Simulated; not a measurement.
**CH6S2Si: single points with varied inputs**

Aim: run CH6S2Si under a spread of inputs, and see what each costs and gives.

The runs use an electronic-structure code, Gaussian basis; the settings change from run to run.

**1. The molecule**

The geometry comes from an earlier relaxation with PBE0-D4 in a triple-zeta def2 set; it is a stationary point, not always the lowest conformer.

10 atoms, charge 0, spin multiplicity 1.

Atoms are counted from 1 here; the program's logs count them from 0.

Bond lengths: S1–C2 1.812 Å, S1–H5 1.344 Å, C2–Si3 1.877 Å, C2–H6 1.092 Å, C2–H7 1.094 Å, Si3–S4 2.139 Å, Si3–H8 1.483 Å, Si3–H9 1.487 Å, S4–H10 1.344 Å. Angles: C2–S1–H5 96.4°, S1–C2–Si3 111.7°, S1–C2–H6 110.7°, S1–C2–H7 105.5°, Si3–C2–H6 112.7°, Si3–C2–H7 108.5°, H6–C2–H7 107.5°, C2–Si3–S4 112.3°, C2–Si3–H8 108.8°, C2–Si3–H9 110.3°, S4–Si3–H8 110.0°, S4–Si3–H9 104.6°, H8–Si3–H9 110.7°, Si3–S4–H10 94.2°.

**2. r2SCAN/aug-cc-pVDZ**

Options: charge +1, multiplicity 2, atoms shaken by 0.08 Å, D3(BJ) dispersion.

The input, in.yaml:

```yaml
crystal:
  periodic: [false, false, false]
  atoms:
    - {symbol: S, position_ang: [-1.712508, -0.823038, -0.139268]}
    - {symbol: C, position_ang: [-0.142108, -1.032578, 0.506431]}
    - {symbol: Si, position_ang: [0.821479, 0.288890, 0.398172]}
    - {symbol: S, position_ang: [0.752457, 1.570013, -1.443697]}
    - {symbol: H, position_ang: [-1.546767, -0.432189, -1.379946]}
    - {symbol: H, position_ang: [0.243097, -1.859627, -0.173200]}
    - {symbol: H, position_ang: [-0.185728, -1.574114, 1.429625]}
    - {symbol: H, position_ang: [0.439380, 1.414771, 1.506295]}
    - {symbol: H, position_ang: [2.381325, 0.103993, 0.741714]}
    - {symbol: H, position_ang: [-0.497534, 2.027657, -1.300308]}
basis:
  gaussian: {orbitals: aug-cc-pVDZ}
total_charge: 1
magnetization: {spin_polarized: true, initial_magnetization: 1}
hamiltonian: {xc: {name: r2SCAN}, dispersion: d3bj}
```

On the command line:

```bash
$ dft run in.yaml --threads 2 --pin off --events-out ev --progress --plain --max-ram 4352MiB
```

What it wrote:

```text
Warning: the engine holds no damping parameters fitted to this dispersion correction and functional, so the run takes those fitted to r2scan beside the three-body term, which d3bj leaves out (hamiltonian.dispersion, under Limitations)
Functional definition: r2SCAN
  name "r2SCAN"
  cite "Furness, Kaplan, Ning, Perdew & Sun, J. Phys. Chem. Lett. 11, 8208 (2020) doi:10.1021/acs.jpclett.0c02405"
  cite "Furness, Kaplan, Ning, Perdew & Sun, J. Phys. Chem. Lett. 11, 9248 (2020) doi:10.1021/acs.jpclett.0c03077"
  parent r2scan
  parameter k0 = 0.174
  parameter k1 = 0.065
  parameter a1 = 4.9479
  exchange = r2scan_x(k0 = k0, k1 = k1, a1 = a1)
  correlation = r2scan_c
1629 factors; their error is unknown
mean field evaluation 1: about -30656.1946 eV, gradient 5.3e1 eV
mean field evaluation 2: about -30599.3343 eV, gradient 9.6e1 eV
mean field evaluation 4: about -30665.8879 eV, gradient 2.5e1 eV
mean field evaluation 8: about -30670.8417 eV, gradient 1.3e0 eV
mean field evaluation 16: about -30670.8084 eV, gradient 6.6e-4 eV
mean field -30670.80836293 eV, -1127.1314179173 hartree, gradient 1.8e-5 eV, S^2 0.753838; 2 other end points of the search recorded, 0 dependent functions left out
reference -30670.80839748 eV, -1127.1314191867 hartree; 29, 28 occupied and 129, 130 virtual orbitals, 1629 factors
Total energy: -30670.88923118 eV, -1127.1343897703 hartree
```

It took 30 s on 2 threads of Arm Neoverse V2, shared host; peak memory 0.59 GiB.

⟨S²⟩ 0.754.

**3. wB97X-V/def2-SVPD**

Options: high accuracy.

The input, in.yaml:

```yaml
crystal:
  periodic: [false, false, false]
  atoms:
    - {symbol: S, position_ang: [-1.894515, -0.790267, -0.131246]}
    - {symbol: C, position_ang: [-0.194503, -1.091582, 0.418049]}
    - {symbol: Si, position_ang: [0.822397, 0.485838, 0.427623]}
    - {symbol: S, position_ang: [0.818202, 1.467656, -1.472656]}
    - {symbol: H, position_ang: [-1.577768, -0.332973, -1.354625]}
    - {symbol: H, position_ang: [0.266130, -1.885870, -0.172289]}
    - {symbol: H, position_ang: [-0.280529, -1.454731, 1.446608]}
    - {symbol: H, position_ang: [0.284643, 1.394410, 1.469333]}
    - {symbol: H, position_ang: [2.253195, 0.176359, 0.686790]}
    - {symbol: H, position_ang: [-0.414152, 1.980061, -1.314688]}
basis:
  gaussian: {orbitals: def2-SVPD}
hamiltonian: {xc: {name: wB97X-V}}
accuracy: high
output: {forces: true}
```

The command is unchanged.

What it wrote, shortened:

```text
Functional definition: wB97X-V
  name "wB97X-V"
  cite "Mardirossian & Head-Gordon, Phys. Chem. Chem. Phys. 16, 9904 (2014) doi:10.1039/C3CP54374A"
  cite "Becke, J. Chem. Phys. 107, 8554 (1997) doi:10.1063/1.475007"
  cite "Vydrov & Van Voorhis, J. Chem. Phys. 133, 244103 (2010) doi:10.1063/1.3521275"
[...]
      + integral(e_c_pw_opposite_spin*poly(b97_u_opposite, cos0, cos1)) + vv10(b, c)
2872 factors; integrals over basis functions are off by at most 3.8e-9 eV
632 factors; integrals over basis functions are off by at most 2.0e-9 eV
[...]
mean field -30669.61435788 eV, -1127.0875390408 hartree, gradient 6.6e-8 eV, S^2 0.000000; 0 other end points of the search recorded, 0 dependent functions left out
[...]
reference -30669.61435763 eV, -1127.0875390317 hartree; 29, 29 occupied and 117, 117 virtual orbitals, 2872 factors
Total energy: -30669.61435763 eV, -1127.0875390317 hartree
Atom 0 at    -1.894515    -0.790267    -0.131246 Å, force    -0.257746    -0.018401     0.018053 eV/Å
Atom 1 at    -0.194503    -1.091582     0.418049 Å, force    -0.044889     0.139286    -0.042185 eV/Å
Atom 2 at     0.822397     0.485838     0.427623 Å, force     0.194510    -0.000783     0.238072 eV/Å
Atom 3 at     0.818202     1.467656    -1.472656 Å, force     0.075895     0.063478    -0.224151 eV/Å
Atom 4 at    -1.577768    -0.332973    -1.354625 Å, force    -0.019866     0.036604    -0.148488 eV/Å
Atom 5 at     0.266130    -1.885870    -0.172289 Å, force     0.136490    -0.246331    -0.163817 eV/Å
Atom 6 at    -0.280529    -1.454731     1.446608 Å, force     0.012696    -0.108524     0.281122 eV/Å
Atom 7 at     0.284643     1.394410     1.469333 Å, force    -0.039364     0.076725     0.049256 eV/Å
Atom 8 at     2.253195     0.176359     0.686790 Å, force     0.077255    -0.031213     0.024527 eV/Å
Atom 9 at    -0.414152     1.980061    -1.314688 Å, force    -0.134982     0.089160    -0.032389 eV/Å
Dipole moment:     0.091734    -0.109280     0.138259 e Å
```

Wall time 59 s (2 threads of Arm Neoverse V2, shared host); peak memory 1 GiB.

Largest force 0.326 eV/Å, dipole 0.95 D.

**4. RPA/x2c-TZVPPall**

This run has coordinates scaled by 1.05, relativity set to none.

The input, in.yaml:

```yaml
crystal:
  periodic: [false, false, false]
  atoms:
    - {symbol: S, position_ang: [-1.989241, -0.829781, -0.137808]}
    - {symbol: C, position_ang: [-0.204228, -1.146161, 0.438952]}
    - {symbol: Si, position_ang: [0.863517, 0.510130, 0.449004]}
    - {symbol: S, position_ang: [0.859113, 1.541038, -1.546289]}
    - {symbol: H, position_ang: [-1.656657, -0.349622, -1.422357]}
    - {symbol: H, position_ang: [0.279436, -1.980164, -0.180903]}
    - {symbol: H, position_ang: [-0.294556, -1.527468, 1.518939]}
    - {symbol: H, position_ang: [0.298875, 1.464130, 1.542800]}
    - {symbol: H, position_ang: [2.365855, 0.185177, 0.721129]}
    - {symbol: H, position_ang: [-0.434859, 2.079064, -1.380422]}
basis:
  gaussian: {orbitals: x2c-TZVPPall}
hamiltonian: {xc: {name: HF}, pseudopotentials: {relativity: none}}
correlation: {method: rpa}
```

The command is unchanged.

What it wrote:

```text
Functional definition: HF
  name "HF"
  cite "Fock, Z. Phys. 61, 126 (1930) doi:10.1007/BF01340294"
  parent pbe
  exchange = exact_x
  correlation = 0
1401 factors; integrals over basis functions are off by at most 9.1e-4 eV
mean field evaluation 1: about -30609.5319 eV, gradient 2.2e1 eV
mean field evaluation 2: about -30609.8718 eV, gradient 2.2e1 eV
mean field evaluation 4: about -30611.8657 eV, gradient 3.3e0 eV
mean field evaluation 8: about -30611.9147 eV, gradient 2.9e-1 eV
mean field -30611.91514830 eV, -1124.9671321987 hartree, gradient 7.4e-6 eV, S^2 0.000000; 0 other end points of the search recorded, 0 dependent functions left out
16 core orbitals not correlated: weight in the atoms' cores, before any rotation towards them, 1.000 or more for the frozen orbitals, at most 0.000 for the correlated occupied ones
reference -30611.91514830 eV, -1124.9671321987 hartree; 13, 13 occupied and 212, 212 virtual orbitals, 1401 factors
WARN: the results are in doubt because the basis set is contracted for relativity, which is off
Total energy: -30634.10837033 eV, -1125.7827180653 hartree
In doubt: the basis set is contracted for relativity, which is off
```

Wall time 6 s (2 threads of Arm Neoverse V2, shared host); peak memory 0.55 GiB.

**5. B2PLYP/def2-SVPD**

Set apart from the defaults: high accuracy.

The input, in.yaml:

```yaml
crystal:
  periodic: [false, false, false]
  atoms:
    - {symbol: S, position_ang: [-1.894515, -0.790267, -0.131246]}
    - {symbol: C, position_ang: [-0.194503, -1.091582, 0.418049]}
    - {symbol: Si, position_ang: [0.822397, 0.485838, 0.427623]}
    - {symbol: S, position_ang: [0.818202, 1.467656, -1.472656]}
    - {symbol: H, position_ang: [-1.577768, -0.332973, -1.354625]}
    - {symbol: H, position_ang: [0.266130, -1.885870, -0.172289]}
    - {symbol: H, position_ang: [-0.280529, -1.454731, 1.446608]}
    - {symbol: H, position_ang: [0.284643, 1.394410, 1.469333]}
    - {symbol: H, position_ang: [2.253195, 0.176359, 0.686790]}
    - {symbol: H, position_ang: [-0.414152, 1.980061, -1.314688]}
basis:
  gaussian: {orbitals: def2-SVPD}
hamiltonian: {xc: {name: B2PLYP}}
accuracy: high
```

The command is unchanged.

What it wrote, shortened:

```text
Functional definition: B2PLYP
  name "B2PLYP"
  cite "Grimme, J. Chem. Phys. 124, 034108 (2006) doi:10.1063/1.2148954"
  cite "Becke, Phys. Rev. A 38, 3098 (1988) doi:10.1103/PhysRevA.38.3098"
  cite "Lee, Yang & Parr, Phys. Rev. B 37, 785 (1988) doi:10.1103/PhysRevB.37.785"
[...]
2872 factors; integrals over basis functions are off by at most 3.8e-9 eV
[...]
mean field -30657.05418311 eV, -1126.6259611317 hartree, gradient 4.6e-8 eV, S^2 0.000000; 0 other end points of the search recorded, 0 dependent functions left out
16 core orbitals not correlated: weight in the atoms' cores, before any rotation towards them, 1.000 or more for the frozen orbitals, at most 0.000 for the correlated occupied ones
reference -30657.05421093 eV, -1126.6259621540 hartree; 13, 13 occupied and 117, 117 virtual orbitals, 2872 factors
second order -18.35255613 eV of doubles, -0.00000000 eV of singles
Total energy: -30662.00940109 eV, -1126.8080620335 hartree
```

Run time: 15 s. Hardware: 2 threads of Arm Neoverse V2, shared host; peak memory 0.7 GiB.

**6. wB97X/aug-cc-pVTZ**

Options: unrestricted orbitals, atoms shaken by 0.03 Å, the search for lower states set to light.

The input, in.yaml:

```yaml
crystal:
  periodic: [false, false, false]
  atoms:
    - {symbol: S, position_ang: [-1.920645, -0.801580, -0.146536]}
    - {symbol: C, position_ang: [-0.185243, -1.091938, 0.455074]}
    - {symbol: Si, position_ang: [0.857883, 0.515184, 0.405667]}
    - {symbol: S, position_ang: [0.873483, 1.449121, -1.508744]}
    - {symbol: H, position_ang: [-1.560792, -0.311436, -1.366453]}
    - {symbol: H, position_ang: [0.216284, -1.885266, -0.266334]}
    - {symbol: H, position_ang: [-0.263831, -1.434170, 1.393823]}
    - {symbol: H, position_ang: [0.280496, 1.405601, 1.468520]}
    - {symbol: H, position_ang: [2.236581, 0.141902, 0.692985]}
    - {symbol: H, position_ang: [-0.442218, 1.971647, -1.266363]}
basis:
  gaussian: {orbitals: aug-cc-pVTZ}
magnetization: {spin_polarized: true, initial_magnetization: 0}
hamiltonian: {xc: {name: wB97X}}
scf: {lower_state_search: light}
```

The command is unchanged.

What it wrote, shortened:

```text
Functional definition: wB97X
  name "wB97X"
  cite "Chai & Head-Gordon, J. Chem. Phys. 128, 084106 (2008) doi:10.1063/1.2834918"
  cite "Becke, J. Chem. Phys. 107, 8554 (1997) doi:10.1063/1.475007"
[...]
  # The coefficients of nought are those of the uniform gas.
[...]
      + exact_x_lr(omega)
[...]
      + integral(e_c_pw_opposite_spin*poly(b97_u_opposite, 1, cos1, cos2, cos3, cos4))
1610 factors; their error is unknown
541 factors; integrals over basis functions are off by at most 2.9e-5 eV
[...]
mean field -30684.90037152 eV, -1127.6492896809 hartree, gradient 7.2e-5 eV, S^2 0.000000; 0 other end points of the search recorded, 0 dependent functions left out
reference -30684.90031234 eV, -1127.6492875060 hartree; 29, 29 occupied and 305, 305 virtual orbitals, 1610 factors
Total energy: -30684.90031234 eV, -1127.6492875060 hartree
```

Run time: 47 s. Hardware: 2 threads of Arm Neoverse V2, shared host; peak memory 1.5 GiB.

⟨S²⟩ 0.000.

(Continued in part 2 of 2.)
